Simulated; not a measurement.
# CdI2: a point defect seen from the nuclei (Br on an I site), part 3 of 3

How do the nuclei near a point defect see it? The defect is Br on an I site in CdI2 (cell charge 0), first unrelaxed. The cell is a supercell built from a computed entry of the Materials Project. Planned: a single point, then a relaxation, then a check of method with width with accuracy.

DFT, PBE, plane-wave PAW, default files, scalar-relativistic, as far as a step names no other. Earlier steps stand in the parts before.

## 4. Trying other settings (scf.occupations.method = gaussian, scf.occupations.width = 0.001, accuracy = medium)

input.yaml

```yaml
crystal:
  lattice:
    - [8.5774063515, 0.0, 0.0]
    - [-4.2887031757, 7.428251799, 0.0]
    - [0.0, 0.0, 21.84684629]
  atoms:
    - { symbol: Cd, position: [0.3333333333, 0.1666666667, 0.33312024] }
    - { symbol: Cd, position: [0.3333333333, 0.6666666667, 0.33312024] }
    - { symbol: Cd, position: [0.8333333333, 0.1666666667, 0.33312024] }
    - { symbol: Cd, position: [0.8333333333, 0.6666666667, 0.33312024] }
    - { symbol: Cd, position: [0.1666666667, 0.3333333333, 0.66687976] }
    - { symbol: Cd, position: [0.1666666667, 0.8333333333, 0.66687976] }
    - { symbol: Cd, position: [0.6666666667, 0.3333333333, 0.66687976] }
    - { symbol: Cd, position: [0.6666666667, 0.8333333333, 0.66687976] }
    - { symbol: Cd, position: [0.0, 0.0, 0.0] }
    - { symbol: Cd, position: [0.0, 0.5, 0.0] }
    - { symbol: Cd, position: [0.5, 0.0, 0.0] }
    - { symbol: Cd, position: [0.5, 0.5, 0.0] }
    - { symbol: I, position: [0.1666666667, 0.3333333333, 0.0788668] }
    - { symbol: I, position: [0.1666666667, 0.8333333333, 0.0788668] }
    - { symbol: I, position: [0.6666666667, 0.3333333333, 0.0788668] }
    - { symbol: I, position: [0.6666666667, 0.8333333333, 0.0788668] }
    - { symbol: Br, position: [0.1666666667, 0.3333333333, 0.41169574] }
    - { symbol: I, position: [0.1666666667, 0.8333333333, 0.41169574] }
    - { symbol: I, position: [0.6666666667, 0.3333333333, 0.41169574] }
    - { symbol: I, position: [0.6666666667, 0.8333333333, 0.41169574] }
    - { symbol: I, position: [0.3333333333, 0.1666666667, 0.9211332] }
    - { symbol: I, position: [0.3333333333, 0.6666666667, 0.9211332] }
    - { symbol: I, position: [0.8333333333, 0.1666666667, 0.9211332] }
    - { symbol: I, position: [0.8333333333, 0.6666666667, 0.9211332] }
    - { symbol: I, position: [0.3333333333, 0.1666666667, 0.58830426] }
    - { symbol: I, position: [0.3333333333, 0.6666666667, 0.58830426] }
    - { symbol: I, position: [0.8333333333, 0.1666666667, 0.58830426] }
    - { symbol: I, position: [0.8333333333, 0.6666666667, 0.58830426] }
    - { symbol: I, position: [0.0, 0.0, 0.25439532] }
    - { symbol: I, position: [0.0, 0.5, 0.25439532] }
    - { symbol: I, position: [0.5, 0.0, 0.25439532] }
    - { symbol: I, position: [0.5, 0.5, 0.25439532] }
    - { symbol: I, position: [0.0, 0.0, 0.74560468] }
    - { symbol: I, position: [0.0, 0.5, 0.74560468] }
    - { symbol: I, position: [0.5, 0.0, 0.74560468] }
    - { symbol: I, position: [0.5, 0.5, 0.74560468] }
kpoints:
  mp_grid: { grid: [3, 3, 1] }
scf:
  occupations: { method: gaussian, width: 0.001 }
hamiltonian:
  xc: pbe
  pseudopotentials: { kind: paw }
output:
  forces: true
  stress: true
  populations: true
  efg:
    quadrupole_moments_barn: { I: -0.68822, Br: 0.2579 }
    contact_densities: true
accuracy: medium
```

On the command line:

```
dft run input.yaml --threads 4 --pin off --max-ram 8192MiB --backend cpu --events-out ev --progress --plain --runs-dir out
```

The program printed:

```text
Warning: RAYON_NUM_THREADS=4 ignored (pool sized by the plan → 4); use --threads N
Cd, I: output.efg is read without spin–orbit coupling, which moves field gradients at and beside such atoms by some per cent and up to a factor of two; PAW files take it under magnetization.noncollinear and magnetization.spin_orbit
Engine: dft, aarch64-unknown-linux-gnu
Pseudopotentials: kind: paw
Pseudopotential: Cd, paw, valence charge 20, recommended cutoff 420 eV (normal), Cd.paw
Pseudopotential: I, paw, valence charge 17, recommended cutoff 420 eV (normal), I.paw
Pseudopotential: Br, paw, valence charge 7, recommended cutoff 420 eV (normal), Br.paw
Functional definition: PBE
  parameter kappa = 0.804
  parameter beta = 0.06672455060314922
  exchange = pbe_x(kappa = kappa, mu = beta*pi^2/3)
  correlation = pbe_c(beta = beta)
Crystal: 36 atoms, lattice volume = 1391.975 Å³
Basis set: ecut = 420 eV, 27235 PW (Γ), exchange–correlation on 120×120×300 points (8 copies of the dense FFT grid, shifted against one another)
Bands: 383, of which v1, the nominal top of the filled ones, is band 319 counted from 1 (318 counted from 0)
Symmetry: 6 space group operations
Space group: P3m1 (ITA 156), of the structure as read, at distance tolerance 1.1e-4 Å
k-points: 3 of 9 (time reversal used)
Non-local potential: Cd, projectors of the file, l = 0: 3, l = 1: 2, l = 2: 2, l = 3: 1
Non-local potential: I, projectors of the file, l = 0: 2, l = 1: 2, l = 2: 2, l = 3: 2
Non-local potential: Br, projectors of the file, l = 0: 2, l = 1: 2, l = 2: 2
PAW form: soft (Blöchl's): semilocal exchange-correlation on the pseudo side does not see the compensation charge
PAW one-centre angular grid: Cd, 590 points (default); XC on 64 Gauss nodes
PAW one-centre angular grid: I, 590 points (default); XC on 64 Gauss nodes
PAW one-centre angular grid: Br, 110 points (default); XC on 64 Gauss nodes
Initial density: superposition of atomic densities (neutral atoms: chi_scale 0, normalization atom), corrected by the library's trained network
Initial wavefunctions: pseudopotential atomic-orbital guess
Functional: x = pbe(κ = 0.804, μ = 0.2195149727645171), c = pbe(β = 0.06672455060314922)
SCF iter   1: F=—  HF=-274655.068827 eV  |F-HF|=—  |Δ(HF+E_count)|=         —  Δρ=7.23e-4  dr2=2.24e-2  ethr=1.77e-3  ⟨swp⟩=7.7  Hψ=4710  notcnv=0  defer=43
preconditioner: auto → Resta (q_TF=auto, 2.396 Å⁻¹)  ε∞=3.5  [insulator: Δε(μ)=2.264 eV  Ē_g=11.221 eV  σ=0.001 eV  W_gap=1.00  n_scr=310 (ndim 8)  ℏωp=17.6 eV  f_vac=0.196  D(μ)=0.00/eV (n_scr^D=0)  ε∞_Penn≈3.5]
SCF iter   2: F=—  HF=-274655.068992 eV  |F-HF|=—  |Δ(HF+E_count)|=   1.66e-4  Δρ=4.15e-4  dr2=3.82e-3  ethr=3.52e-6  ⟨swp⟩=3.0  Hψ=2259  notcnv=0  defer=156
SCF iter   3: F=—  HF=-274655.069729 eV  |F-HF|=—  |Δ(HF+E_count)|=   7.36e-4  Δρ=1.56e-4  dr2=4.80e-4  ethr=5.99e-7  ⟨swp⟩=3.0  Hψ=1467  notcnv=0  defer=156
SCF iter   4: F=—  HF=-274655.069897 eV  |F-HF|=—  |Δ(HF+E_count)|=   1.68e-4  Δρ=5.67e-5  dr2=9.67e-5  ethr=7.52e-8  ⟨swp⟩=3.0  Hψ=1443  notcnv=0  defer=156
SCF iter   5: F=—  HF=-274655.069239 eV  |F-HF|=—  |Δ(HF+E_count)|=   6.58e-4  Δρ=1.77e-5  dr2=1.16e-5  ethr=1.52e-8  ⟨swp⟩=2.0  Hψ=1494  notcnv=0  defer=156
SCF iter   6: F=—  HF=-274655.069248 eV  |F-HF|=—  |Δ(HF+E_count)|=   8.53e-6  Δρ=7.23e-6  dr2=9.54e-7  ethr=1.82e-9  ⟨swp⟩=2.0  Hψ=1485  notcnv=0  defer=156
SCF iter   7: F=-274655.069249 eV  HF=-274655.069249 eV  |F-HF|=3.49e-8  |Δ(HF+E_count)|=   1.21e-6  Δρ=2.08e-6  dr2=7.34e-8  ethr=1.57e-11  ⟨swp⟩=14.0  Hψ=7526  notcnv=0
SCF 1 converged in 7 iterations: F = -274655.069249 eV  dr2 = 7.34e-8
SCF converged after 7 iterations
Free energy (F): -274655.069249 eV
Harris-Foulkes:  -274655.069249 eV  (|F-HF|=3.49e-8)
Internal energy: -274655.069249 eV  (E = F + TS)
E sigma→0 (E₀):  -274655.069249 eV
Fermi energy:    6.189549 eV
--- Per-component energies (eV) ---
  E_band       = -15411.469124
  E_kinetic    = 10519.009911
  E_local      = -107425.456738  (includes V_loc(G=0)·N_el)
  E_nonlocal   = -1606.552375
  E_hartree    = 52445.880648
  E_xc         = -5315.757457
  E_vxc        = -5700.082862  (∫ρ·V_xc dr)
  E_paw        = -162029.830862  (= ΣΔE_a)
  E_vpaw       = -16090.134402  (= ΣTr[D̂ρ^β])
  E_aug_tail   = 0.000084  (compensation charges beyond the density's cutoff)
  E_ewald      = -61242.362458
  E_smearing   = -0.000000  (= −TS)
  E_closure    = 0.000000  (closes the sum)
  Σ components = -274655.069249   (vs F -274655.069249, Δ=0.00e0)
--- Forces (eV/Å), atoms counted from 1 ---
  atom   1  Cd    -0.16020873     0.09249655     0.15943253
  atom   2  Cd    -0.00000000    -0.18499311     0.15943253
  atom   3  Cd     0.16020873     0.09249655     0.15943253
  atom   4  Cd     0.00000000    -0.00000000     0.03310932
  atom   5  Cd    -0.00000000     0.00000000    -0.00994695
  atom   6  Cd     0.00819999     0.00473426    -0.00452008
  atom   7  Cd    -0.00000000    -0.00946853    -0.00452008
  atom   8  Cd    -0.00819999     0.00473426    -0.00452008
  atom   9  Cd    -0.00000000    -0.00008733    -0.01315271
  atom  10  Cd    -0.00007563     0.00004367    -0.01315271
  atom  11  Cd    -0.00000000     0.00000000    -0.01385151
  atom  12  Cd     0.00007563     0.00004367    -0.01315271
  atom  13  I      0.00000000     0.00000000     0.03889707
  atom  14  I     -0.00044185    -0.00025510     0.03997107
  atom  15  I      0.00000000     0.00051020     0.03997107
  atom  16  I      0.00044185    -0.00025510     0.03997107
  atom  17  Br    -0.00000000    -0.00000000    -0.61011107
  atom  18  I      0.00958998     0.00553678     0.02394312
  atom  19  I     -0.00000000    -0.01107355     0.02394312
  atom  20  I     -0.00958998     0.00553678     0.02394312
  atom  21  I      0.00048886    -0.00028225    -0.02612032
  atom  22  I      0.00000000     0.00056449    -0.02612032
  atom  23  I     -0.00048886    -0.00028225    -0.02612032
  atom  24  I     -0.00000000    -0.00000000    -0.02690518
  atom  25  I     -0.00372488     0.00215056    -0.05556500
  atom  26  I     -0.00000000    -0.00430112    -0.05556500
  atom  27  I      0.00372488     0.00215056    -0.05556500
  atom  28  I     -0.00000000     0.00000000    -0.05862606
  atom  29  I      0.00000000     0.08101636     0.03988570
  atom  30  I      0.07016223    -0.04050818     0.03988570
  atom  31  I     -0.00000000     0.00000000    -0.07524944
  atom  32  I     -0.07016223    -0.04050818     0.03988570
  atom  33  I     -0.00000000    -0.00125118     0.05647427
  atom  34  I     -0.00108355     0.00062559     0.05647427
  atom  35  I      0.00000000    -0.00000000     0.06161593
  atom  36  I      0.00108355     0.00062559     0.05647427
  max |Σ_I F_I| component: 2.22e-5 eV/Å
--- Stress (GPa, compression-positive) ---
        0.480931      -0.000000       0.000000
       -0.000000       0.480931      -0.000000
        0.000000      -0.000000       0.347007
  P = ⅓ Tr σ = 0.4363 GPa (4.363 kbar)
--- PAW observables at the nuclei: V_zz in 10²¹ V/m², potentials from the cell's mean, atoms counted from 1 ---
  atom   1  Cd V_zz =    +1.795736   η = 0.1001   by run symmetry: allowed
            electrostatic potential = -7702.541387 V   contact ρ = 1035887.730797 e/Å³
  atom   2  Cd V_zz =    +1.795736   η = 0.1001   by run symmetry: allowed
            electrostatic potential = -7702.541387 V   contact ρ = 1035887.730795 e/Å³
  atom   3  Cd V_zz =    +1.795736   η = 0.1001   by run symmetry: allowed
            electrostatic potential = -7702.541387 V   contact ρ = 1035887.730797 e/Å³
  atom   4  Cd V_zz =    +0.169519   η = 0.0000   by run symmetry: allowed
            electrostatic potential = -7702.522297 V   contact ρ = 1035889.658150 e/Å³
  atom   5  Cd V_zz =    +0.163147   η = 0.0000   by run symmetry: allowed
            electrostatic potential = -7702.625602 V   contact ρ = 1035889.624697 e/Å³
  atom   6  Cd V_zz =    +0.167487   η = 0.1998   by run symmetry: allowed
            electrostatic potential = -7702.625681 V   contact ρ = 1035889.633213 e/Å³
  atom   7  Cd V_zz =    +0.167487   η = 0.1998   by run symmetry: allowed
            electrostatic potential = -7702.625681 V   contact ρ = 1035889.633213 e/Å³
  atom   8  Cd V_zz =    +0.167487   η = 0.1998   by run symmetry: allowed
            electrostatic potential = -7702.625681 V   contact ρ = 1035889.633213 e/Å³
  atom   9  Cd V_zz =    +0.125546   η = 0.0159   by run symmetry: allowed
            electrostatic potential = -7702.559356 V   contact ρ = 1035889.640469 e/Å³
  atom  10  Cd V_zz =    +0.125546   η = 0.0159   by run symmetry: allowed
            electrostatic potential = -7702.559356 V   contact ρ = 1035889.640465 e/Å³
  atom  11  Cd V_zz =    +0.124262   η = 0.0000   by run symmetry: allowed
            electrostatic potential = -7702.558107 V   contact ρ = 1035889.625833 e/Å³
  atom  12  Cd V_zz =    +0.125546   η = 0.0159   by run symmetry: allowed
            electrostatic potential = -7702.559356 V   contact ρ = 1035889.640465 e/Å³
  atom  13  I  V_zz =    -6.001003   η = 0.0000   by run symmetry: allowed   C_q = +99.8632 MHz
            electrostatic potential = -8886.891012 V   contact ρ = 1603935.573300 e/Å³
  atom  14  I  V_zz =    -5.985385   η = 0.0021   by run symmetry: allowed   C_q = +99.6033 MHz
            electrostatic potential = -8886.890151 V   contact ρ = 1603935.564733 e/Å³
  atom  15  I  V_zz =    -5.985385   η = 0.0021   by run symmetry: allowed   C_q = +99.6033 MHz
            electrostatic potential = -8886.890151 V   contact ρ = 1603935.564729 e/Å³
  atom  16  I  V_zz =    -5.985385   η = 0.0021   by run symmetry: allowed   C_q = +99.6033 MHz
            electrostatic potential = -8886.890151 V   contact ρ = 1603935.564733 e/Å³
  atom  17  Br V_zz =    -2.773554   η = 0.0000   by run symmetry: allowed   C_q = -17.2959 MHz
            electrostatic potential = -4907.640990 V   contact ρ = 293245.539541 e/Å³
  atom  18  I  V_zz =    -7.276125   η = 0.3294   by run symmetry: allowed   C_q = +121.0826 MHz
            electrostatic potential = -8886.855665 V   contact ρ = 1603936.091735 e/Å³
  atom  19  I  V_zz =    -7.276125   η = 0.3294   by run symmetry: allowed   C_q = +121.0826 MHz
            electrostatic potential = -8886.855665 V   contact ρ = 1603936.091727 e/Å³
  atom  20  I  V_zz =    -7.276125   η = 0.3294   by run symmetry: allowed   C_q = +121.0826 MHz
            electrostatic potential = -8886.855665 V   contact ρ = 1603936.091735 e/Å³
  atom  21  I  V_zz =    -5.997860   η = 0.0012   by run symmetry: allowed   C_q = +99.8109 MHz
            electrostatic potential = -8886.901224 V   contact ρ = 1603935.823358 e/Å³
  atom  22  I  V_zz =    -5.997860   η = 0.0012   by run symmetry: allowed   C_q = +99.8109 MHz
            electrostatic potential = -8886.901224 V   contact ρ = 1603935.823344 e/Å³
  atom  23  I  V_zz =    -5.997860   η = 0.0012   by run symmetry: allowed   C_q = +99.8109 MHz
            electrostatic potential = -8886.901224 V   contact ρ = 1603935.823358 e/Å³
  atom  24  I  V_zz =    -6.011412   η = 0.0000   by run symmetry: allowed   C_q = +100.0364 MHz
            electrostatic potential = -8886.901935 V   contact ρ = 1603935.816373 e/Å³
  atom  25  I  V_zz =    -6.365259   η = 0.0298   by run symmetry: allowed   C_q = +105.9248 MHz
            electrostatic potential = -8886.967572 V   contact ρ = 1603935.632910 e/Å³
  atom  26  I  V_zz =    -6.365259   η = 0.0298   by run symmetry: allowed   C_q = +105.9248 MHz
            electrostatic potential = -8886.967572 V   contact ρ = 1603935.632919 e/Å³
  atom  27  I  V_zz =    -6.365259   η = 0.0298   by run symmetry: allowed   C_q = +105.9248 MHz
            electrostatic potential = -8886.967572 V   contact ρ = 1603935.632910 e/Å³
  atom  28  I  V_zz =    -6.105851   η = 0.0000   by run symmetry: allowed   C_q = +101.6080 MHz
            electrostatic potential = -8886.955109 V   contact ρ = 1603935.471609 e/Å³
  atom  29  I  V_zz =    -5.723006   η = 0.4540   by run symmetry: allowed   C_q = +95.2370 MHz
            electrostatic potential = -8886.821914 V   contact ρ = 1603936.038959 e/Å³
  atom  30  I  V_zz =    -5.723006   η = 0.4540   by run symmetry: allowed   C_q = +95.2370 MHz
            electrostatic potential = -8886.821914 V   contact ρ = 1603936.038973 e/Å³
  atom  31  I  V_zz =    -6.271178   η = 0.0000   by run symmetry: allowed   C_q = +104.3592 MHz
            electrostatic potential = -8886.891982 V   contact ρ = 1603935.471965 e/Å³
  atom  32  I  V_zz =    -5.723006   η = 0.4540   by run symmetry: allowed   C_q = +95.2370 MHz
            electrostatic potential = -8886.821914 V   contact ρ = 1603936.038973 e/Å³
  atom  33  I  V_zz =    -6.040655   η = 0.0124   by run symmetry: allowed   C_q = +100.5231 MHz
            electrostatic potential = -8886.957835 V   contact ρ = 1603935.558996 e/Å³
  atom  34  I  V_zz =    -6.040655   η = 0.0124   by run symmetry: allowed   C_q = +100.5231 MHz
            electrostatic potential = -8886.957835 V   contact ρ = 1603935.559001 e/Å³
  atom  35  I  V_zz =    -6.137846   η = 0.0000   by run symmetry: allowed   C_q = +102.1404 MHz
            electrostatic potential = -8886.962796 V   contact ρ = 1603935.516857 e/Å³
  atom  36  I  V_zz =    -6.040655   η = 0.0124   by run symmetry: allowed   C_q = +100.5231 MHz
            electrostatic potential = -8886.957835 V   contact ρ = 1603935.559001 e/Å³
--- Band table (eV) ---
[... 3 lines left out ...]
--- Löwdin populations: 36 sites ---
  site symbol       q [e]
     0     Cd     18.8187
     1     Cd     18.8187
     2     Cd     18.8187
     3     Cd     18.8225
     4     Cd     18.8223
     5     Cd     18.8227
     6     Cd     18.8227
     7     Cd     18.8227
     8     Cd     18.8236
     9     Cd     18.8236
    10     Cd     18.8234
    11     Cd     18.8236
    12      I     17.4724
    13      I     17.4725
    14      I     17.4725
    15      I     17.4725
    16     Br      7.5854
    17      I     17.4539
    18      I     17.4539
    19      I     17.4539
    20      I     17.4688
    21      I     17.4688
    22      I     17.4688
    23      I     17.4689
    24      I     17.4685
    25      I     17.4685
    26      I     17.4685
    27      I     17.4722
    28      I     17.4618
    29      I     17.4618
    30      I     17.4789
    31      I     17.4618
    32      I     17.4728
    33      I     17.4728
    34      I     17.4734
    35      I     17.4728
  spilling = 0.004375 (of n_electrons = 638.000000)
```

Run time: 1.8 min. Hardware: 4 threads of Arm Neoverse V1, shared host; peak memory 5.7 GiB.

State: gap on the mesh 2.25 eV, largest force 0.610 eV/Å, pressure 0.4 GPa.

Against step 2 (V_zz in 10²¹ V/m²; 11 of 18 rows, with the four largest changes of size):

```csv
site,atoms,"V_zz, PBE","V_zz, new settings","η, PBE","η, new settings"
Br,17,-2.77,-2.77,0.00,0.00
Cd1,"1, 2, 3",1.80,1.80,0.10,0.10
I29,"29, 30, 32",-5.72,-5.72,0.45,0.45
I18,"18, 19, 20",-7.28,-7.28,0.33,0.33
I25,"25, 26, 27",-6.37,-6.37,0.03,0.03
Cd4,4,0.17,0.17,0.00,0.00
Cd5,5,0.16,0.16,0.00,0.00
I31,31,-6.27,-6.27,0.00,0.00
I28,28,-6.11,-6.11,0.00,0.00
I21,"21, 22, 23",-6.00,-6.00,0.00,0.00
I24,24,-6.01,-6.01,0.00,0.00
```

The sizes of the gradients above 0.15 moved by less than 0.1 % at any site. The free energy stayed within 0.1 meV/atom.

## 5. Simulated spectra, from step 3

¹²⁷I (I = 5/2, Q = -688.2 mb) at 28.2 T, Larmor frequency 241.9 MHz. Second-order quadrupolar shifts of the central transition; chemical shifts are not computed, so all sites share one zero.

```csv
site,count,C_Q (MHz),η,ν_Q (MHz),δ_QIS (ppm)
I29,3,87.4,0.15,13.1,-789.5
I18,3,118,0.45,17.7,-1522.0
I25,3,92.5,0.02,13.9,-877.7
I31,1,98.6,0.00,14.8,-997.1
I28,1,93.0,0.00,13.9,-886.1
I24,1,92.7,0.00,13.9,-880.4
```

¹²⁷I central transition, static powder:

kHz, intensity and a bar:
```
  -1761.8          1 
  -1553.1          7 ##
  -1344.4          9 ##
  -1135.7         10 ###
   -927.0         13 ####
   -718.2         94 ############################
   -509.5        100 ##############################
   -300.8         73 ######################
    -92.1         66 ####################
    116.6         60 ##################
    325.3         94 ############################
    534.0         19 #####
    742.8          7 ##
    951.5          1
```

## 6. What came out

What follows sums up all 3 parts.

| quantity | value |
| --- | --- |
| state (step 3) | gap on the mesh 2.26 eV, largest force 0.005 eV/Å, pressure 0.4 GPa |
| V_zz by site, step 3 (10²¹ V/m²) | Br -9.29, Cd1 0.90, I29 -5.25, I18 -7.09, I25 -5.56, Cd4 0.077, Cd5 0.059, I31 -5.93, … |
| largest C_Q in size, step 3 | 118 MHz, ¹²⁷I at I18 |
| step 3 (ions relaxed) against step 2 | 9 % in the median, over a factor of two at the site that moves most (small gradients counted from 0.15; Br, -2.77 to -9.29) |
| step 4 (scf.occupations.method = gaussian, scf.occupations.width = 0.001, accuracy = medium) against step 2, before relaxation | less than 0.1 % at any site |

What this shows: The largest gradient sits at Br (3 Cd at 2.88 Å). The runs allow no spin. The relaxation kept the symmetry P3m1, so a distorted place of lower energy may have been missed. Relaxing moved atoms by up to 0.21 Å and single gradients by over a factor of two at the worst site (9 % in the median) (gradients over 0.15 counted), so at some sites the starting positions were a poor guide. At 28.2 T the ¹²⁷I line of the largest coupling listed spans about 2500 kHz, too broad for magic-angle spinning to narrow; it calls for wide-line methods. The defect repeats with the cell of 36 atoms, so it feels its images: sites between two images don't show the values beside a lone defect, and zeros or small values of η there can come from the images' arrangement. Cd and I carry a gradient in the pure host already, so the values there aren't the defect's effect alone. The relaxation keeps the site symmetry 3m of the start, so the impurity can move only along its axis; a start off the site could end lower. The gap, too, lacks spin–orbit coupling.

These are semilocal Kohn-Sham gaps, which aren't the measured quantity. Such gaps usually fall short of the measured ones; spin-orbit coupling, left out here, narrows gaps with I, so the two errors partly cancel.
